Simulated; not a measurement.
# BH3Br (doublet): r2SCAN, PBE0, B3LYP over a scan of the distance B1–H4 along a hydrogen transfer, cc-pVDZ, part 2 of 3

Gaussian basis; cc-pVDZ, all electrons in the functionals.

### 13 PBE0, 1.310 Å

File in.yaml:

```yaml
crystal:
  periodic: [false, false, false]
  atoms:
    - {symbol: B, position_ang: [-3.016231, 0.000000, 0.000000]}
    - {symbol: H, position_ang: [-3.612964, 1.033571, 0.000000]}
    - {symbol: H, position_ang: [-3.612964, -1.033571, 0.000000]}
    - {symbol: H, position_ang: [-1.706231, 0.000000, 0.000000]}
    - {symbol: Br, position_ang: [0.520769, 0.000000, 0.000000]}
basis:
  gaussian: {orbitals: cc-pVDZ}
magnetization: {spin_polarized: true, initial_magnetization: 1}
hamiltonian: {xc: {name: PBE0}}
output: {forces: true, orbitals: {seedname: orbitals}}
```

Started as:

```console
dft run in.yaml --threads 1 --pin off --events-out ev --progress --plain --max-ram 2393MiB
```

What it wrote:

```text
Functional definition: PBE0
  name "PBE0"
  cite "Adamo & Barone, J. Chem. Phys. 110, 6158 (1999) doi:10.1063/1.478522"
  cite "Perdew, Burke & Ernzerhof, Phys. Rev. Lett. 77, 3865 (1996) doi:10.1103/PhysRevLett.77.3865"
  parent pbe
  parameter a = 0.25
  parameter kappa = 0.804
  parameter beta = 0.06672455060314922
  exchange = (1 - a)*pbe_x(kappa = kappa, mu = beta*pi^2/3) + a*exact_x
  correlation = pbe_c(beta = beta)
574 factors; integrals over basis functions are off by at most 1.2e-3 eV
mean field evaluation 1: about -70758.5386 eV, gradient 6.3e0 eV
mean field evaluation 2: about -70758.7664 eV, gradient 3.6e0 eV
mean field evaluation 4: about -70758.8732 eV, gradient 9.2e-1 eV
mean field evaluation 8: about -70758.8940 eV, gradient 1.2e-2 eV
mean field evaluation 16: about -70758.8940 eV, gradient 1.3e-5 eV
mean field -70758.89398873 eV, -2600.3413919847 hartree, gradient 1.3e-5 eV, S^2 0.753116; 2 other end points of the search recorded, 0 dependent functions left out
the calculation of the forces begins
reference -70758.89400983 eV, -2600.3413927604 hartree; 22, 21 occupied and 34, 35 virtual orbitals, 574 factors
Total energy: -70758.89400983 eV, -2600.3413927604 hartree
Atom 0 at    -3.016231     0.000000     0.000000 Å, force     1.249383     0.000000    -0.000000 eV/Å
Atom 1 at    -3.612964     1.033571     0.000000 Å, force     0.078747     0.333081     0.000000 eV/Å
Atom 2 at    -3.612964    -1.033571     0.000000 Å, force     0.078747    -0.333081    -0.000000 eV/Å
Atom 3 at    -1.706231     0.000000     0.000000 Å, force    -1.207318    -0.000000     0.000000 eV/Å
Atom 4 at     0.520769     0.000000     0.000000 Å, force    -0.199559    -0.000000    -0.000000 eV/Å
Dipole moment:    -0.345442    -0.000000    -0.000000 e Å
```

It took 2.1 s on 1 thread of Intel Xeon 6975P-C, shared host.

From the report: ⟨S²⟩ of the determinant 0.753 (pure doublet: 0.75).

From 1.194 Å: +4.0 kJ/mol.

### 14 PBE0, 1.426 Å

File in.yaml:

```yaml
crystal:
  periodic: [false, false, false]
  atoms:
    - {symbol: B, position_ang: [-3.017478, 0.000000, 0.000000]}
    - {symbol: H, position_ang: [-3.614211, 1.033571, 0.000000]}
    - {symbol: H, position_ang: [-3.614211, -1.033571, 0.000000]}
    - {symbol: H, position_ang: [-1.591478, 0.000000, 0.000000]}
    - {symbol: Br, position_ang: [0.519522, 0.000000, 0.000000]}
basis:
  gaussian: {orbitals: cc-pVDZ}
magnetization: {spin_polarized: true, initial_magnetization: 1}
hamiltonian: {xc: {name: PBE0}}
output: {orbitals: {seedname: orbitals}}
```

Launched as before.

What it wrote, shortened:

```text
Functional definition: PBE0
  name "PBE0"
  cite "Adamo & Barone, J. Chem. Phys. 110, 6158 (1999) doi:10.1063/1.478522"
  cite "Perdew, Burke & Ernzerhof, Phys. Rev. Lett. 77, 3865 (1996) doi:10.1103/PhysRevLett.77.3865"
  parent pbe
[...]
574 factors; integrals over basis functions are off by at most 1.5e-3 eV
[...]
mean field -70758.70107258 eV, -2600.3343024472 hartree, gradient 1.6e-5 eV, S^2 0.754889; 2 other end points of the search recorded, 0 dependent functions left out
reference -70758.70109361 eV, -2600.3343032201 hartree; 22, 21 occupied and 34, 35 virtual orbitals, 574 factors
Total energy: -70758.70109361 eV, -2600.3343032201 hartree
```

It took 1.3 s on 1 thread of Intel Xeon 6975P-C, shared host.

From the report: ⟨S²⟩ of the determinant 0.755 (pure doublet: 0.75).

From 1.194 Å: +22.6 kJ/mol.

### 15 PBE0, 1.542 Å

File in.yaml:

```yaml
crystal:
  periodic: [false, false, false]
  atoms:
    - {symbol: B, position_ang: [-3.018725, 0.000000, 0.000000]}
    - {symbol: H, position_ang: [-3.615459, 1.033571, 0.000000]}
    - {symbol: H, position_ang: [-3.615459, -1.033571, 0.000000]}
    - {symbol: H, position_ang: [-1.476725, 0.000000, 0.000000]}
    - {symbol: Br, position_ang: [0.518275, 0.000000, 0.000000]}
basis:
  gaussian: {orbitals: cc-pVDZ}
magnetization: {spin_polarized: true, initial_magnetization: 1}
hamiltonian: {xc: {name: PBE0}}
output: {forces: true, orbitals: {seedname: orbitals}}
```

Launched as before.

What it wrote:

```text
Functional definition: PBE0
  name "PBE0"
  cite "Adamo & Barone, J. Chem. Phys. 110, 6158 (1999) doi:10.1063/1.478522"
  cite "Perdew, Burke & Ernzerhof, Phys. Rev. Lett. 77, 3865 (1996) doi:10.1103/PhysRevLett.77.3865"
  parent pbe
  parameter a = 0.25
  parameter kappa = 0.804
  parameter beta = 0.06672455060314922
  exchange = (1 - a)*pbe_x(kappa = kappa, mu = beta*pi^2/3) + a*exact_x
  correlation = pbe_c(beta = beta)
577 factors; integrals over basis functions are off by at most 1.3e-3 eV
mean field evaluation 1: about -70758.2051 eV, gradient 5.4e0 eV
mean field evaluation 2: about -70758.4125 eV, gradient 2.6e0 eV
mean field evaluation 4: about -70758.4554 eV, gradient 6.0e-1 eV
mean field evaluation 8: about -70758.4740 eV, gradient 3.3e-2 eV
mean field evaluation 16: about -70758.4740 eV, gradient 1.5e-5 eV
mean field -70758.47396813 eV, -2600.3259565125 hartree, gradient 1.5e-5 eV, S^2 0.758006; 2 other end points of the search recorded, 0 dependent functions left out
the calculation of the forces begins
reference -70758.47398914 eV, -2600.3259572847 hartree; 22, 21 occupied and 34, 35 virtual orbitals, 577 factors
Total energy: -70758.47398914 eV, -2600.3259572847 hartree
Atom 0 at    -3.018725     0.000000     0.000000 Å, force     2.007418     0.000000    -0.000000 eV/Å
Atom 1 at    -3.615459     1.033571     0.000000 Å, force     0.271907     0.414298    -0.000000 eV/Å
Atom 2 at    -3.615459    -1.033571     0.000000 Å, force     0.271907    -0.414298     0.000000 eV/Å
Atom 3 at    -1.476725     0.000000     0.000000 Å, force    -1.834980    -0.000000     0.000000 eV/Å
Atom 4 at     0.518275     0.000000     0.000000 Å, force    -0.716252    -0.000000    -0.000000 eV/Å
Dipole moment:    -0.596229     0.000000     0.000000 e Å
```

It took 1.6 s on 1 thread of Intel Xeon 6975P-C, shared host.

From the report: ⟨S²⟩ of the determinant 0.758 (pure doublet: 0.75).

From 1.194 Å: +44.5 kJ/mol.

Orbitals, density, ELF and potential are computed afterwards from the orbital file.

Frontier orbitals at PBE0/cc-pVDZ (alpha spin), with the share of their density that lies nearest to each atom:

| orbital | energy (eV) | lies on |
| --- | --- | --- |
| HOMO | -8.08 | Br5 55 %; H4 20 %; B1 16 % |
| LUMO | -2.94 | B1 59 %; H2, H3 about 15 % each; H4 11 % |

ELF in a plane through or near 5 of the atoms.

Ten even steps from '0' (0.00) to '9' (1.00):
```
0000000000000000000000000000
0000000000000000000000000000
0000000000000000000000000000
0000000015641000000000000000
0000000179994000000132200000
0000000599998100002566531000
0000000799998311013688752000
0000000699998546324788863100
0000000379965789835533573100
0000000137743799955355264100
0000000137743799955355264100
0000000379965789835533573100
0000000699998546324788863100
0000000799998311013688752000
0000000599998100002566531000
0000000179994000000132200000
0000000015641000000000000000
0000000000000000000000000000
0000000000000000000000000000
0000000000000000000000000000
```
The map spans 10.7 Å across and 7.3 Å up, centred on the molecule. Atoms in the plane (x, y in Å): B1 (-0.8, 0.0), H2 (-1.4, 1.0), H3 (-1.4, -1.0), H4 (0.8, 0.0), Br5 (2.8, 0.0).

On the surface of density 0.002 e/bohr³ the electrostatic potential runs from -0.81 V near Br5 to 2.53 V near B1.

The spin density lies nearest to Br5 62 %; H4 17 %; B1 15 %.

### 16 PBE0, 1.658 Å

File in.yaml:

```yaml
crystal:
  periodic: [false, false, false]
  atoms:
    - {symbol: B, position_ang: [-3.019973, 0.000000, 0.000000]}
    - {symbol: H, position_ang: [-3.616706, 1.033571, 0.000000]}
    - {symbol: H, position_ang: [-3.616706, -1.033571, 0.000000]}
    - {symbol: H, position_ang: [-1.361973, 0.000000, 0.000000]}
    - {symbol: Br, position_ang: [0.517027, 0.000000, 0.000000]}
basis:
  gaussian: {orbitals: cc-pVDZ}
magnetization: {spin_polarized: true, initial_magnetization: 1}
hamiltonian: {xc: {name: PBE0}}
output: {orbitals: {seedname: orbitals}}
```

Same command.

What it wrote, shortened:

```text
Functional definition: PBE0
  name "PBE0"
  cite "Adamo & Barone, J. Chem. Phys. 110, 6158 (1999) doi:10.1063/1.478522"
  cite "Perdew, Burke & Ernzerhof, Phys. Rev. Lett. 77, 3865 (1996) doi:10.1103/PhysRevLett.77.3865"
  parent pbe
[...]
580 factors; integrals over basis functions are off by at most 1.5e-3 eV
[...]
mean field -70758.30074510 eV, -2600.3195906837 hartree, gradient 2.1e-5 eV, S^2 0.761077; 1 other end points of the search recorded, 0 dependent functions left out
reference -70758.30076621 eV, -2600.3195914593 hartree; 22, 21 occupied and 34, 35 virtual orbitals, 580 factors
Total energy: -70758.30076621 eV, -2600.3195914593 hartree
```

Run time: 1.2 s. Hardware: 1 thread of Intel Xeon 6975P-C, shared host.

From the report: ⟨S²⟩ of the determinant 0.761 (pure doublet: 0.75).

From 1.194 Å: +61.2 kJ/mol.

The fields below are evaluated on a grid from the run's orbitals.

Frontier orbitals at PBE0/cc-pVDZ (alpha spin), with the share of their density that lies nearest to each atom:

| orbital | energy (eV) | lies on |
| --- | --- | --- |
| HOMO-1 | -7.96 | Br5 94 % |
| HOMO | -7.76 | Br5 46 %; B1 26 %; H4 18 % |
| LUMO | -3.11 | B1 65 %; H2, H3 about 14 % each; H4 6 % |

ELF in a plane through or near 5 of the atoms.

Ten even steps from ' ' (0.00) to '@' (1.00):
```
                                                        
                                                        
                                                        
                ::==++==..                              
              ..##@@@@%%++            ..::--::..        
              **@@@@@@@@%%::        ::==****++--..      
            ..%%@@@@@@@@@@--..    ..==**%%%%##++::      
            ..##@@@@@@@@@@++==++==::++##%%%%%%##--..    
              --%%@@@@**++##%%@@%%++**++----++##==..    
              ..==****====**@@@@@@##++--++++::**==..    
              ..==****====**@@@@@@##++--++++::**==..    
              --%%@@@@**++##%%@@%%++**++----++##==..    
            ..##@@@@@@@@@@++==++==::++##%%%%%%##--..    
            ..%%@@@@@@@@@@--..    ..==**%%%%##++::      
              **@@@@@@@@%%::        ::==****++--..      
              ..##@@@@%%++            ..::--::..        
                ::==++==..                              
                                                        
                                                        
                                                        
```
The map spans 10.7 Å across and 7.3 Å up, centred on the molecule. Atoms in the plane (x, y in Å): B1 (-0.8, 0.0), H2 (-1.4, 1.0), H3 (-1.4, -1.0), H4 (0.9, 0.0), Br5 (2.7, 0.0).

On the surface of density 0.002 e/bohr³ the electrostatic potential runs from -0.88 V near Br5 to 2.58 V near B1.

The spin density lies nearest to Br5 46 %; B1 28 %; H4 17 %.

### 17 PBE0, 1.775 Å

File in.yaml:

```yaml
crystal:
  periodic: [false, false, false]
  atoms:
    - {symbol: B, position_ang: [-3.021231, 0.000000, 0.000000]}
    - {symbol: H, position_ang: [-3.617964, 1.033571, 0.000000]}
    - {symbol: H, position_ang: [-3.617964, -1.033571, 0.000000]}
    - {symbol: H, position_ang: [-1.246231, 0.000000, 0.000000]}
    - {symbol: Br, position_ang: [0.515769, 0.000000, 0.000000]}
basis:
  gaussian: {orbitals: cc-pVDZ}
magnetization: {spin_polarized: true, initial_magnetization: 1}
hamiltonian: {xc: {name: PBE0}}
output: {orbitals: {seedname: orbitals}}
```

The command is unchanged.

What it wrote, shortened:

```text
Functional definition: PBE0
  name "PBE0"
  cite "Adamo & Barone, J. Chem. Phys. 110, 6158 (1999) doi:10.1063/1.478522"
  cite "Perdew, Burke & Ernzerhof, Phys. Rev. Lett. 77, 3865 (1996) doi:10.1103/PhysRevLett.77.3865"
  parent pbe
[...]
579 factors; integrals over basis functions are off by at most 1.7e-3 eV
[...]
mean field -70758.23778373 eV, -2600.3172768957 hartree, gradient 1.7e-5 eV, S^2 0.760622; 0 other end points of the search recorded, 0 dependent functions left out
reference -70758.23780504 eV, -2600.3172776790 hartree; 22, 21 occupied and 34, 35 virtual orbitals, 579 factors
Total energy: -70758.23780504 eV, -2600.3172776790 hartree
```

Wall time 1.1 s (1 thread of Intel Xeon 6975P-C, shared host).

From the report: ⟨S²⟩ of the determinant 0.761 (pure doublet: 0.75).

From 1.194 Å: +67.3 kJ/mol.

### 18 PBE0, 1.891 Å

File in.yaml:

```yaml
crystal:
  periodic: [false, false, false]
  atoms:
    - {symbol: B, position_ang: [-3.022478, 0.000000, 0.000000]}
    - {symbol: H, position_ang: [-3.619211, 1.033571, 0.000000]}
    - {symbol: H, position_ang: [-3.619211, -1.033571, 0.000000]}
    - {symbol: H, position_ang: [-1.131478, 0.000000, 0.000000]}
    - {symbol: Br, position_ang: [0.514522, 0.000000, 0.000000]}
basis:
  gaussian: {orbitals: cc-pVDZ}
magnetization: {spin_polarized: true, initial_magnetization: 1}
hamiltonian: {xc: {name: PBE0}}
output: {orbitals: {seedname: orbitals}}
```

The command is unchanged.

What it wrote, shortened:

```text
Functional definition: PBE0
  name "PBE0"
  cite "Adamo & Barone, J. Chem. Phys. 110, 6158 (1999) doi:10.1063/1.478522"
  cite "Perdew, Burke & Ernzerhof, Phys. Rev. Lett. 77, 3865 (1996) doi:10.1103/PhysRevLett.77.3865"
  parent pbe
[...]
578 factors; integrals over basis functions are off by at most 1.8e-3 eV
[...]
mean field -70758.28231111 eV, -2600.3189132469 hartree, gradient 2.3e-5 eV, S^2 0.756888; 0 other end points of the search recorded, 0 dependent functions left out
reference -70758.28233267 eV, -2600.3189140392 hartree; 22, 21 occupied and 34, 35 virtual orbitals, 578 factors
Total energy: -70758.28233267 eV, -2600.3189140392 hartree
```

Run time: 1.1 s. Hardware: 1 thread of Intel Xeon 6975P-C, shared host.

From the report: ⟨S²⟩ of the determinant 0.757 (pure doublet: 0.75).

From 1.194 Å: +63.0 kJ/mol.

The fields below are evaluated on a grid from the run's orbitals.

Frontier orbitals at PBE0/cc-pVDZ (alpha spin), with the share of their density that lies nearest to each atom:

| orbital | energy (eV) | lies on |
| --- | --- | --- |
| HOMO | -7.37 | B1 39 %; Br5 29 %; H4 17 % |
| LUMO | -3.13 | B1 65 %; H2, H3 about 14 % each |

ELF in a plane through or near 5 of the atoms.

Ten even steps from ' ' (0.00) to '@' (1.00):
```
                                                        
                                                        
                                                        
                ::==++--..                              
              ::##@@@@##==            ..----::..        
            ..##@@@@@@@@%%::        ::==****++--..      
            ::@@@@@@@@@@@@==..    ..==**%%%%##++::      
            ::%%@@@@@@@@@@**--::----++##%%%%%%##--      
              ==%%@@@@++++##**##%%##**==----++##==..    
              ..++**++==--##%%%%@@@@**--++++::**==..    
              ..++**++++--##%%%%@@@@**--++++::**==..    
              ==%%@@@@++++##**##%%##**==----++##==..    
            ::%%@@@@@@@@@@**--::----++##%%%%%%##--      
            ::@@@@@@@@@@@@==..    ..==**%%%%##++::      
            ..##@@@@@@@@%%::        ::==****++--..      
              ::##@@@@##==            ..----::..        
                ::==++--..                              
                                                        
                                                        
                                                        
```
The map spans 10.6 Å across and 7.3 Å up, centred on the molecule. Atoms in the plane (x, y in Å): B1 (-0.8, 0.0), H2 (-1.4, 1.0), H3 (-1.4, -1.0), H4 (1.0, 0.0), Br5 (2.7, 0.0).

On the surface of density 0.002 e/bohr³ the electrostatic potential runs from -0.86 V near Br5 to 2.45 V near B1.

The spin density lies nearest to B1 43 %; Br5 25 %; H4 19 %; H2, H3 about 7 % each.

### 19 PBE0, 2.007 Å

File in.yaml:

```yaml
crystal:
  periodic: [false, false, false]
  atoms:
    - {symbol: B, position_ang: [-3.023725, 0.000000, 0.000000]}
    - {symbol: H, position_ang: [-3.620459, 1.033571, 0.000000]}
    - {symbol: H, position_ang: [-3.620459, -1.033571, 0.000000]}
    - {symbol: H, position_ang: [-1.016725, 0.000000, 0.000000]}
    - {symbol: Br, position_ang: [0.513275, 0.000000, 0.000000]}
basis:
  gaussian: {orbitals: cc-pVDZ}
magnetization: {spin_polarized: true, initial_magnetization: 1}
hamiltonian: {xc: {name: PBE0}}
output: {forces: true, orbitals: {seedname: orbitals}}
```

The command is unchanged.

What it wrote:

```text
Functional definition: PBE0
  name "PBE0"
  cite "Adamo & Barone, J. Chem. Phys. 110, 6158 (1999) doi:10.1063/1.478522"
  cite "Perdew, Burke & Ernzerhof, Phys. Rev. Lett. 77, 3865 (1996) doi:10.1103/PhysRevLett.77.3865"
  parent pbe
  parameter a = 0.25
  parameter kappa = 0.804
  parameter beta = 0.06672455060314922
  exchange = (1 - a)*pbe_x(kappa = kappa, mu = beta*pi^2/3) + a*exact_x
  correlation = pbe_c(beta = beta)
579 factors; integrals over basis functions are off by at most 1.5e-3 eV
mean field evaluation 1: about -70758.0246 eV, gradient 6.2e0 eV
mean field evaluation 2: about -70758.2629 eV, gradient 3.5e0 eV
mean field evaluation 4: about -70758.3374 eV, gradient 2.8e-1 eV
mean field evaluation 8: about -70758.3554 eV, gradient 1.5e-2 eV
mean field evaluation 16: about -70758.3554 eV, gradient 5.1e-5 eV
mean field -70758.35543435 eV, -2600.3216004763 hartree, gradient 5.1e-5 eV, S^2 0.753716; 0 other end points of the search recorded, 0 dependent functions left out
the calculation of the forces begins
reference -70758.35545613 eV, -2600.3216012767 hartree; 22, 21 occupied and 34, 35 virtual orbitals, 579 factors
Total energy: -70758.35545613 eV, -2600.3216012767 hartree
Atom 0 at    -3.023725     0.000000     0.000000 Å, force    -0.159294    -0.000000     0.000000 eV/Å
Atom 1 at    -3.620459     1.033571     0.000000 Å, force     0.281575     0.500054    -0.000000 eV/Å
Atom 2 at    -3.620459    -1.033571     0.000000 Å, force     0.281575    -0.500054     0.000000 eV/Å
Atom 3 at    -1.016725     0.000000     0.000000 Å, force     0.394652     0.000000     0.000000 eV/Å
Atom 4 at     0.513275     0.000000     0.000000 Å, force    -0.798507    -0.000000     0.000000 eV/Å
Dipole moment:    -0.577048     0.000000     0.000000 e Å
```

Wall time 1.4 s (1 thread of Intel Xeon 6975P-C, shared host).

From the report: ⟨S²⟩ of the determinant 0.754 (pure doublet: 0.75).

From 1.194 Å: +55.9 kJ/mol.

### 20 B3LYP, 1.110 Å

File in.yaml:

```yaml
crystal:
  periodic: [false, false, false]
  atoms:
    - {symbol: B, position_ang: [-3.014080, 0.000000, 0.000000]}
    - {symbol: H, position_ang: [-3.610813, 1.033571, 0.000000]}
    - {symbol: H, position_ang: [-3.610814, -1.033571, 0.000000]}
    - {symbol: H, position_ang: [-1.904080, 0.000000, 0.000000]}
    - {symbol: Br, position_ang: [0.522920, 0.000000, 0.000000]}
basis:
  gaussian: {orbitals: cc-pVDZ}
magnetization: {spin_polarized: true, initial_magnetization: 1}
hamiltonian: {xc: {name: B3LYP}}
```

The command is unchanged.

What it wrote, shortened:

```text
Functional definition: B3LYP
  name "B3LYP"
  cite "Stephens, Devlin, Chabalowski & Frisch, J. Phys. Chem. 98, 11623 (1994) doi:10.1021/j100096a001"
  cite "Becke, Phys. Rev. A 38, 3098 (1988) doi:10.1103/PhysRevA.38.3098"
  cite "Lee, Yang & Parr, Phys. Rev. B 37, 785 (1988) doi:10.1103/PhysRevB.37.785"
  cite "Vosko, Wilk & Nusair, Can. J. Phys. 58, 1200 (1980) doi:10.1139/p80-159"
[...]
574 factors; integrals over basis functions are off by at most 1.1e-3 eV
[...]
mean field -70769.17918492 eV, -2600.7193659732 hartree, gradient 6.6e-6 eV, S^2 0.751593; 2 other end points of the search recorded, 0 dependent functions left out
reference -70769.17939467 eV, -2600.7193736814 hartree; 22, 21 occupied and 34, 35 virtual orbitals, 574 factors
Total energy: -70769.17939467 eV, -2600.7193736814 hartree
```

It took 1.8 s on 1 thread of Intel Xeon 6975P-C, shared host.

From the report: ⟨S²⟩ of the determinant 0.752 (pure doublet: 0.75).

### 21 B3LYP, 1.194 Å

File in.yaml:

```yaml
crystal:
  periodic: [false, false, false]
  atoms:
    - {symbol: B, position_ang: [-3.014978, 0.000000, 0.000000]}
    - {symbol: H, position_ang: [-3.611711, 1.033571, 0.000000]}
    - {symbol: H, position_ang: [-3.611711, -1.033571, 0.000000]}
    - {symbol: H, position_ang: [-1.821512, 0.000000, 0.000000]}
    - {symbol: Br, position_ang: [0.522022, 0.000000, 0.000000]}
basis:
  gaussian: {orbitals: cc-pVDZ}
magnetization: {spin_polarized: true, initial_magnetization: 1}
hamiltonian: {xc: {name: B3LYP}}
```

Launched as before.

What it wrote, shortened:

```text
Functional definition: B3LYP
  name "B3LYP"
  cite "Stephens, Devlin, Chabalowski & Frisch, J. Phys. Chem. 98, 11623 (1994) doi:10.1021/j100096a001"
  cite "Becke, Phys. Rev. A 38, 3098 (1988) doi:10.1103/PhysRevA.38.3098"
  cite "Lee, Yang & Parr, Phys. Rev. B 37, 785 (1988) doi:10.1103/PhysRevB.37.785"
  cite "Vosko, Wilk & Nusair, Can. J. Phys. 58, 1200 (1980) doi:10.1139/p80-159"
[...]
574 factors; integrals over basis functions are off by at most 1.2e-3 eV
[...]
mean field -70769.32982236 eV, -2600.7249017971 hartree, gradient 1.3e-6 eV, S^2 0.751778; 2 other end points of the search recorded, 0 dependent functions left out
reference -70769.33003163 eV, -2600.7249094876 hartree; 22, 21 occupied and 34, 35 virtual orbitals, 574 factors
Total energy: -70769.33003163 eV, -2600.7249094876 hartree
```

It took 2 s on 1 thread of Intel Xeon 6975P-C, shared host.

From the report: ⟨S²⟩ of the determinant 0.752 (pure doublet: 0.75).

(Continued in part 3 of 3.)
